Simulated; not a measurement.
# ScAl2: tests of the settings

This session on ScAl2 sets out to see how the k-point mesh moves the results, then sweep the k-point mesh shifted by half a step.

Computed with an electronic-structure code (DFT r2SCAN, scalar-relativistic, plane waves, PAW, unless a step's input says otherwise).

1 further run of the same task is left out (set aside as unsound or not needed). Runs told in other sessions of the task aren't counted.

## Step 1: The starting structure

The structure is cubic, space group Fd-3m (No. 227). The conventional cell has a = 7.555 Å, b = 7.555 Å, c = 7.555 Å, α = 90.00°, β = 90.00°, γ = 90.00°. Around Sc (site symmetry -43m) lie 12 Al at 3.13 Å and 4 Sc at 3.27 Å. Al (site symmetry -3m) has 6 Al at 2.67 Å and 6 Sc at 3.13 Å in its first shell of neighbours.

As a file:

```cif
data_structure
_symmetry_space_group_name_H-M 'Fd-3m:1'
_symmetry_Int_Tables_number 227
_cell_length_a 7.5553
_cell_length_b 7.5553
_cell_length_c 7.5553
_cell_angle_alpha 90.000
_cell_angle_beta 90.000
_cell_angle_gamma 90.000
_cell_volume 431.28
loop_
_atom_site_label
_atom_site_type_symbol
_atom_site_symmetry_multiplicity
_atom_site_Wyckoff_symbol
_atom_site_fract_x
_atom_site_fract_y
_atom_site_fract_z
_atom_site_occupancy
Sc1 Sc 8 a 0.50000 0.00000 0.50000 1
Al1 Al 16 d 0.12500 0.62500 0.12500 1
```

Source of the structure: the Materials Project (structure only). It is taken as it stands there.

## Step 2: The base run, which the others are set against

Contents of input.yaml:

```yaml
crystal:
  lattice:
    - [0.0, 3.7776526849, 3.7776526849]
    - [3.7776526849, 0.0, 3.7776526849]
    - [3.7776526849, 3.7776526849, 0.0]
  atoms:
    - { symbol: Sc, position: [0.5, 0.5, 0.5] }
    - { symbol: Sc, position: [0.75, 0.75, 0.75] }
    - { symbol: Al, position: [0.125, 0.125, 0.125] }
    - { symbol: Al, position: [0.625, 0.125, 0.125] }
    - { symbol: Al, position: [0.125, 0.625, 0.125] }
    - { symbol: Al, position: [0.125, 0.125, 0.625] }
basis:
  ecutwfc: 500
kpoints:
  mp_grid: { grid: [8, 8, 8] }
hamiltonian:
  xc: r2scan
scf:
  occupations: { method: gaussian, width: 0.1 }
output:
  forces: true
  stress: true
  eigenvalues: true
  populations: true
  write_density: true
  write_potential: true
  elf: true
  volumetric_format: npy
```

It was run beforehand and gave: -1074.3397 eV/atom at zero smearing, pressure 0.03 GPa, largest force 0.000 eV/Å, no gap on the mesh, in 6 SCF cycles and 27 s.

## Step 3: K-point mesh set to 1×1×1

Changes to input.yaml since step 2:

```diff
@@ -15,3 +15,3 @@
 kpoints:
-  mp_grid: { grid: [8, 8, 8] }
+  mp_grid: { grid: [1, 1, 1] }
 hamiltonian:
@@ -24,6 +24 @@
   eigenvalues: true
-  populations: true
-  write_density: true
-  write_potential: true
-  elf: true
-  volumetric_format: npy
```

Launch:

```
dft run input.yaml --threads 1 --pin off --max-ram 2560MiB --backend cpu --events-out ev --progress --plain --runs-dir out
```

The program printed (excerpt; [...] marks lines left out):

```text
Warning: RAYON_NUM_THREADS=1 ignored (pool sized by the plan → 1); use --threads N
[...]
Pseudopotentials: kind: paw
Pseudopotential: Sc, paw, valence charge 11, recommended cutoff 500 eV (meta_gga), Sc.paw
Pseudopotential: Al, paw, valence charge 3, recommended cutoff 500 eV (meta_gga), Al.paw
Functional definition: r2SCAN
[...]
Crystal: 6 atoms, lattice volume = 107.819 Å³
Basis set: ecut = 500 eV, 2733 PW (Γ), exchange–correlation on 160×160×160 points (64 copies of the dense FFT grid, shifted against one another)
Bands: 23, of which v1, the nominal top of the filled ones, is band 17 counted from 1 (16 counted from 0)
Symmetry: 48 space group operations
Space group: Fd-3m (ITA 227), of the structure as read, at distance tolerance 4.8e-5 Å
k-points: 1
[...]
SCF iter   1: F=—  HF=-6444.685441 eV  |F-HF|=—  |Δ(HF+E_count)|=         —  Δρ=2.95e-2  dr2=2.84e0  dr2_τ=4.70e-2  ethr=1.77e-3  ⟨swp⟩=12.0  Hψ=158  notcnv=0
[...]
SCF iter   8: F=-6444.351178 eV  HF=-6444.351178 eV  |F-HF|=1.79e-9  |Δ(HF+E_count)|=   5.36e-8  Δρ=1.63e-6  dr2=2.86e-9  dr2_τ=1.04e-10  ethr=2.94e-10  ⟨swp⟩=9.0  Hψ=105  notcnv=0
[...]
SCF converged after 8 iterations
Free energy (F): -6444.351178 eV
[...]
E sigma→0 (E₀):  -6444.294759 eV
Entropy (-TS):   -0.112838 eV (-18.806 meV/atom)
Fermi energy:    7.170923 eV
[...]
--- Forces (eV/Å), atoms counted from 1 ---
  atom   1  Sc     0.00000000     0.00000000    -0.00000000
  atom   2  Sc    -0.00000000     0.00000000     0.00000000
  atom   3  Al     0.00000000     0.00000000     0.00000000
  atom   4  Al    -0.00000000     0.00000000     0.00000000
  atom   5  Al    -0.00000000     0.00000000     0.00000000
  atom   6  Al     0.00000000    -0.00000000    -0.00000000
[...]
--- Stress (GPa, compression-positive) ---
        0.915508       0.000000       0.000000
        0.000000       0.915508       0.000000
       -0.000000      -0.000000       0.915508
  P = ⅓ Tr σ = 0.9155 GPa (9.155 kbar)
--- Band table (eV) ---
  k-point 0: bands = ["-42.9932", "-42.9553", "-20.6860", "-20.6860", "-20.6860", "-20.5830", "-20.5830", "-20.5830", "-0.9250", "5.3023", "6.3670", "6.3670", "6.3670", "6.6947", "6.6947", "6.6947", "7.1709", "7.1709", "9.7278", "11.2896", "11.2896", "11.2896", "11.6573"]
```

Wall time 6.9 s (1 thread of Intel Xeon at 2.50GHz (Skylake/Cascade Lake), shared host); peak memory 0.58 GiB.

Result: -1074.0491 eV/atom at zero smearing, pressure 0.92 GPa and no gap on the mesh.

## Step 4: K-point mesh set to 2×2×2

Changes to input.yaml since step 3:

```diff
@@ -15,3 +15,3 @@
 kpoints:
-  mp_grid: { grid: [1, 1, 1] }
+  mp_grid: { grid: [2, 2, 2] }
 hamiltonian:
```

Launch:

```
dft run input.yaml --threads 1 --pin off --max-ram 2560MiB --backend cpu --events-out ev --progress --plain --runs-dir out
```

The program printed (excerpt; [...] marks lines left out):

```text
Warning: RAYON_NUM_THREADS=1 ignored (pool sized by the plan → 1); use --threads N
[...]
Pseudopotentials: kind: paw
Pseudopotential: Sc, paw, valence charge 11, recommended cutoff 500 eV (meta_gga), Sc.paw
Pseudopotential: Al, paw, valence charge 3, recommended cutoff 500 eV (meta_gga), Al.paw
Functional definition: r2SCAN
[...]
Crystal: 6 atoms, lattice volume = 107.819 Å³
Basis set: ecut = 500 eV, 2733 PW (Γ), exchange–correlation on 160×160×160 points (64 copies of the dense FFT grid, shifted against one another)
Bands: 23, of which v1, the nominal top of the filled ones, is band 17 counted from 1 (16 counted from 0)
Symmetry: 48 space group operations
Space group: Fd-3m (ITA 227), of the structure as read, at distance tolerance 4.8e-5 Å
k-points: 3 of 8
[...]
SCF iter   1: F=—  HF=-6445.519701 eV  |F-HF|=—  |Δ(HF+E_count)|=         —  Δρ=8.69e-3  dr2=2.66e-1  dr2_τ=3.26e-2  ethr=1.77e-3  ⟨swp⟩=6.3  Hψ=339  notcnv=0
[...]
SCF iter   7: F=-6445.521159 eV  HF=-6445.521159 eV  |F-HF|=1.03e-8  |Δ(HF+E_count)|=   7.98e-9  Δρ=3.26e-6  dr2=1.58e-8  dr2_τ=9.88e-10  ethr=2.94e-10  ⟨swp⟩=8.0  Hψ=274  notcnv=0
[...]
SCF converged after 7 iterations
Free energy (F): -6445.521159 eV
[...]
E sigma→0 (E₀):  -6445.497691 eV
Entropy (-TS):   -0.046936 eV (-7.823 meV/atom)
Fermi energy:    9.505885 eV
[...]
--- Forces (eV/Å), atoms counted from 1 ---
  atom   1  Sc    -0.00000000     0.00000000    -0.00000000
  atom   2  Sc     0.00000000     0.00000000     0.00000000
  atom   3  Al     0.00000000    -0.00000000    -0.00000000
  atom   4  Al    -0.00000000    -0.00000000     0.00000000
  atom   5  Al    -0.00000000    -0.00000000     0.00000000
  atom   6  Al     0.00000000    -0.00000000     0.00000000
[...]
--- Stress (GPa, compression-positive) ---
        1.168022       0.000000       0.000000
        0.000000       1.168022      -0.000000
        0.000000      -0.000000       1.168022
  P = ⅓ Tr σ = 1.1680 GPa (11.680 kbar)
--- Band table (eV) ---
[... band rows left out ...]
[...]
```

Wall time 7.4 s (1 thread of Intel Xeon at 2.50GHz (Skylake/Cascade Lake), shared host); peak memory 0.61 GiB.

Read-out: -1074.2496 eV/atom at zero smearing, pressure 1.17 GPa and no gap on the mesh.

## Step 5: K-point mesh: 6×6×6

Changes to input.yaml since step 4:

```diff
@@ -15,3 +15,3 @@
 kpoints:
-  mp_grid: { grid: [2, 2, 2] }
+  mp_grid: { grid: [6, 6, 6] }
 hamiltonian:
```

Launch:

```
dft run input.yaml --threads 1 --pin off --max-ram 2560MiB --backend cpu --events-out ev --progress --plain --runs-dir out
```

The program printed (excerpt; [...] marks lines left out):

```text
Warning: RAYON_NUM_THREADS=1 ignored (pool sized by the plan → 1); use --threads N
[...]
Pseudopotentials: kind: paw
Pseudopotential: Sc, paw, valence charge 11, recommended cutoff 500 eV (meta_gga), Sc.paw
Pseudopotential: Al, paw, valence charge 3, recommended cutoff 500 eV (meta_gga), Al.paw
Functional definition: r2SCAN
[...]
Crystal: 6 atoms, lattice volume = 107.819 Å³
Basis set: ecut = 500 eV, 2733 PW (Γ), exchange–correlation on 160×160×160 points (64 copies of the dense FFT grid, shifted against one another)
Bands: 23, of which v1, the nominal top of the filled ones, is band 17 counted from 1 (16 counted from 0)
Symmetry: 48 space group operations
Space group: Fd-3m (ITA 227), of the structure as read, at distance tolerance 4.8e-5 Å
k-points: 16 of 216
[...]
SCF iter   1: F=—  HF=-6446.027468 eV  |F-HF|=—  |Δ(HF+E_count)|=         —  Δρ=9.64e-3  dr2=1.51e-1  dr2_τ=3.10e-2  ethr=1.77e-3  ⟨swp⟩=6.7  Hψ=1952  notcnv=0
[...]
SCF iter   7: F=-6446.076606 eV  HF=-6446.076606 eV  |F-HF|=1.24e-8  |Δ(HF+E_count)|=   1.43e-7  Δρ=3.30e-6  dr2=2.04e-8  dr2_τ=9.68e-10  ethr=2.94e-10  ⟨swp⟩=8.8  Hψ=1485  notcnv=0
[...]
SCF converged after 7 iterations
Free energy (F): -6446.076606 eV
[...]
E sigma→0 (E₀):  -6446.069419 eV
Entropy (-TS):   -0.014375 eV (-2.396 meV/atom)
Fermi energy:    9.051983 eV
[...]
--- Forces (eV/Å), atoms counted from 1 ---
  atom   1  Sc     0.00000000    -0.00000000    -0.00000000
  atom   2  Sc     0.00000000     0.00000000    -0.00000000
  atom   3  Al    -0.00000000     0.00000000     0.00000000
  atom   4  Al    -0.00000000    -0.00000000    -0.00000000
  atom   5  Al    -0.00000000     0.00000000     0.00000000
  atom   6  Al    -0.00000000     0.00000000    -0.00000000
[...]
--- Stress (GPa, compression-positive) ---
        0.039382       0.000000      -0.000000
        0.000000       0.039382       0.000000
        0.000000      -0.000000       0.039382
  P = ⅓ Tr σ = 0.0394 GPa (0.394 kbar)
--- Band table (eV; the first three rows and the last of 16) ---
[... band rows left out ...]
[...]
```

Wall time 15 s (1 thread of Intel Xeon at 2.50GHz (Skylake/Cascade Lake), shared host); peak memory 0.67 GiB.

This run gives -1074.3449 eV/atom at zero smearing, pressure 0.04 GPa and no gap on the mesh.

## Step 6: K-point mesh set to 10×10×10

Changes to input.yaml since step 5:

```diff
@@ -15,3 +15,3 @@
 kpoints:
-  mp_grid: { grid: [6, 6, 6] }
+  mp_grid: { grid: [10, 10, 10] }
 hamiltonian:
```

Launch:

```
dft run input.yaml --threads 1 --pin off --max-ram 2560MiB --backend cpu --events-out ev --progress --plain --runs-dir out
```

The program printed (excerpt; [...] marks lines left out):

```text
Warning: RAYON_NUM_THREADS=1 ignored (pool sized by the plan → 1); use --threads N
[...]
Pseudopotentials: kind: paw
Pseudopotential: Sc, paw, valence charge 11, recommended cutoff 500 eV (meta_gga), Sc.paw
Pseudopotential: Al, paw, valence charge 3, recommended cutoff 500 eV (meta_gga), Al.paw
Functional definition: r2SCAN
[...]
Crystal: 6 atoms, lattice volume = 107.819 Å³
Basis set: ecut = 500 eV, 2733 PW (Γ), exchange–correlation on 160×160×160 points (64 copies of the dense FFT grid, shifted against one another)
Bands: 23, of which v1, the nominal top of the filled ones, is band 17 counted from 1 (16 counted from 0)
Symmetry: 48 space group operations
Space group: Fd-3m (ITA 227), of the structure as read, at distance tolerance 4.8e-5 Å
k-points: 47 of 1000
[...]
SCF iter   1: F=—  HF=-6446.007883 eV  |F-HF|=—  |Δ(HF+E_count)|=         —  Δρ=9.38e-3  dr2=1.36e-1  dr2_τ=3.09e-2  ethr=1.77e-3  ⟨swp⟩=6.3  Hψ=5686  notcnv=0
[...]
SCF iter   6: F=-6446.059700 eV  HF=-6446.059700 eV  |F-HF|=3.24e-8  |Δ(HF+E_count)|=   8.27e-7  Δρ=6.98e-6  dr2=8.16e-8  dr2_τ=1.15e-9  ethr=2.94e-10  ⟨swp⟩=9.2  Hψ=5223  notcnv=0
[...]
SCF converged after 6 iterations
Free energy (F): -6446.059700 eV
[...]
E sigma→0 (E₀):  -6446.051730 eV
Entropy (-TS):   -0.015941 eV (-2.657 meV/atom)
Fermi energy:    9.084378 eV
[...]
--- Forces (eV/Å), atoms counted from 1 ---
  atom   1  Sc    -0.00000000    -0.00000000    -0.00000000
  atom   2  Sc    -0.00000000    -0.00000000     0.00000000
  atom   3  Al    -0.00000000     0.00000000     0.00000000
  atom   4  Al     0.00000000    -0.00000000    -0.00000000
  atom   5  Al    -0.00000000    -0.00000000     0.00000000
  atom   6  Al    -0.00000000     0.00000000    -0.00000000
[...]
--- Stress (GPa, compression-positive) ---
        0.050966      -0.000000      -0.000000
        0.000000       0.050966      -0.000000
        0.000000      -0.000000       0.050966
  P = ⅓ Tr σ = 0.0510 GPa (0.510 kbar)
--- Band table (eV; the first three rows and the last of 47) ---
[... band rows left out ...]
[...]
```

Wall time 34 s (1 thread of Intel Xeon at 2.50GHz (Skylake/Cascade Lake), shared host); peak memory 0.72 GiB.

Read-out: -1074.3420 eV/atom at zero smearing, pressure 0.05 GPa and no gap on the mesh.

[end of part 1 of 2]
